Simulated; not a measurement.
# interstitial Ge in SiO2: molecular dynamics

Aim: see whether the interstitial stays in its void or moves on. The start is relaxed first. Runs: 300 steps of 1.5 fs under a Nosé-Hoover thermostat at 600 K; 300 steps of 1 fs under a Langevin thermostat at 840 K. The host cell (P4_12_12) has 24 atoms; the extra atom is the last.

The COD cell was measured well above room temperature, so it is larger than a cold one.

All numbers below are computed with an electronic-structure code (DFT PBE+D3(BJ), plane waves, PAW, scalar-relativistic, no spin polarisation).

## Step 1: Starting point

The cell holds 25 atoms (GeO16Si8): a = 7.054 Å, b = 7.054 Å, c = 6.970 Å, α = 90.00°, β = 90.00°, γ = 90.00°.

Coordinates:

```xyz
25
Lattice="-4.9877 -4.9877 0.0000 4.9877 -4.9877 0.0000 0.0000 0.0000 6.9697" Properties=species:S:1:pos:R:3 pbc="T T T"
Si    1.4709   -3.5168    0.0000
Si    1.0230   -1.0230    1.7424
Si   -1.4709   -6.4586    3.4848
Si    3.9647   -3.9647    5.2273
O     1.2050   -4.5049    1.2176
O    -2.9767   -6.2765    2.9600
O    -1.2050   -5.4705    4.7025
O     2.9767   -3.6989    6.4449
O    -1.2888   -7.9644    4.0097
O    -0.4828   -6.1927    2.2672
O     1.2888   -2.0110    0.5248
O     0.4828   -3.7827    5.7521
Si   -3.5168   -3.5168    0.0000
Si    1.0230   -6.0107    1.7424
Si   -1.4709   -1.4709    3.4848
Si   -1.0230   -3.9647    5.2273
O    -3.7827   -4.5049    1.2176
O     2.0110   -6.2765    2.9600
O     3.7827   -5.4705    4.7025
O    -2.0110   -3.6989    6.4449
O    -1.2888   -2.9767    4.0097
O    -0.4828   -1.2050    2.2672
O     1.2888   -6.9987    0.5248
O     0.4828   -8.7704    5.7521
Ge    0.5358   -9.2872    3.4050
```

## Step 2: Preparing the start

Contents of input.yaml:

```yaml
crystal:
  lattice:
    - [-4.9877, -4.9877, 0.0]
    - [4.9877, -4.9877, 0.0]
    - [0.0, 0.0, 6.9697]
  atoms:
    - { symbol: Si, position: [0.2051, 0.5, 0.0] }
    - { symbol: Si, position: [0.0, 0.2051, 0.25] }
    - { symbol: Si, position: [0.7949, 0.5, 0.5] }
    - { symbol: Si, position: [0.0, 0.7949, 0.75] }
    - { symbol: O, position: [0.3308, 0.5724, 0.1747] }
    - { symbol: O, position: [0.9276, 0.3308, 0.4247] }
    - { symbol: O, position: [0.6692, 0.4276, 0.6747] }
    - { symbol: O, position: [0.0724, 0.6692, 0.9247] }
    - { symbol: O, position: [0.9276, 0.6692, 0.5753] }
    - { symbol: O, position: [0.6692, 0.5724, 0.3253] }
    - { symbol: O, position: [0.0724, 0.3308, 0.0753] }
    - { symbol: O, position: [0.3308, 0.4276, 0.8253] }
    - { symbol: Si, position: [0.7051, 0.0, 0.0] }
    - { symbol: Si, position: [0.5, 0.7051, 0.25] }
    - { symbol: Si, position: [0.2949, 0.0, 0.5] }
    - { symbol: Si, position: [0.5, 0.2949, 0.75] }
    - { symbol: O, position: [0.8308, 0.0724, 0.1747] }
    - { symbol: O, position: [0.4276, 0.8308, 0.4247] }
    - { symbol: O, position: [0.1692, 0.9276, 0.6747] }
    - { symbol: O, position: [0.5724, 0.1692, 0.9247] }
    - { symbol: O, position: [0.4276, 0.1692, 0.5753] }
    - { symbol: O, position: [0.1692, 0.0724, 0.3253] }
    - { symbol: O, position: [0.5724, 0.8308, 0.0753] }
    - { symbol: O, position: [0.8308, 0.9276, 0.8253] }
    - { symbol: Ge, position: [0.8772952, 0.9847274, 0.4885471] }
basis:
  ecutwfc: 420.0
kpoints:
  mp_grid: { grid: [1, 1, 1] }
hamiltonian:
  xc: pbe
  dispersion: d3bj
  pseudopotentials: { kind: paw, paw: { folder: soft_1 } }
scf:
  occupations: { method: fermi_dirac, width: 0.05 }
  lower_state_search: "off"
relax:
  f_tol: 0.08
  max_steps: 25
  adjacent_minimum: "off"
```

The run is started by

```sh
$ dft run input.yaml --threads 1 --pin off --max-ram 3072MiB --backend cpu --events-out ev --progress --plain --runs-dir out
```

The log of the run, shortened:

```text
Warning: RAYON_NUM_THREADS=1 ignored (pool sized by the plan → 1); use --threads N
[...]
Pseudopotentials: kind: paw
Pseudopotential: Si, paw, valence charge 4, recommended cutoff 420 eV (normal), <dir>
Pseudopotential: O, paw, valence charge 6, recommended cutoff 420 eV (normal), <dir>
Pseudopotential: Ge, paw, valence charge 14, recommended cutoff 420 eV (normal), <dir>
Functional definition: PBE
[...]
Crystal: 25 atoms, lattice volume = 346.773 Å³
Basis set: ecut = 420 eV, 6787 PW (Γ), exchange–correlation on 96×96×96 points (8 copies of the dense FFT grid, shifted against one another)
Bands: 96, of which v1, the nominal top of the filled ones, is band 71 counted from 1 (70 counted from 0)
Symmetry: 1 space group operations
Space group: P1 (ITA 1), of the structure as read, at distance tolerance 7.0e-5 Å
k-points: 1
[...]
SCF iter   1: F=—  HF=-18497.823554 eV  |F-HF|=—  |Δ(HF+E_count)|=         —  Δρ=1.21e-1  dr2=5.13e1  ethr=3.10e-3  ⟨swp⟩=6.0  Hψ=424  notcnv=0  defer=12
[...]
relax step   1: F+E_penalty+E_count = -18481.93821282 eV  Δ(F+E_penalty+E_count) = +0.000e0 eV  max|allowed force component| = 4.430e0 eV/Å  Δτ_max = 0.0000 Å  (15 SCF iters, dr2 threshold 1.00e-4 eV, accepted)
[...]
WARN: dispersion: an atom stands within reach of a switch of its C6 between two reference coordination numbers of its element: through that C6 alone, e_disp changes by 0.025 eV or more while the distances to its neighbours run over a stretch of 0.05 Å that contains this geometry (sites [...]
relax step   6: F+E_penalty+E_count = -18485.64140354 eV  Δ(F+E_penalty+E_count) = -2.295e-1 eV  max|allowed force component| = 4.419e-1 eV/Å  Δτ_max = 0.2000 Å  (7 SCF iters, dr2 threshold 1.00e-4 eV, accepted)
[...]
relax step   7: F+E_penalty+E_count = -18485.84059160 eV  Δ(F+E_penalty+E_count) = -1.992e-1 eV  max|allowed force component| = 4.597e-1 eV/Å  Δτ_max = 0.2000 Å  (7 SCF iters, dr2 threshold 7.55e-5 eV, accepted)
```

(Continued in part 2 of 4.)

Wall time of the runs with 25 atoms in the input: PBE-D3(BJ) relaxation, 41 s; PBE-D3(BJ) dynamics run (2 runs), 9.7 to 10 min each. They ran on one thread of Arm Neoverse V2. This isn't a like-for-like benchmark. The machines were shared, and the program was a development build.
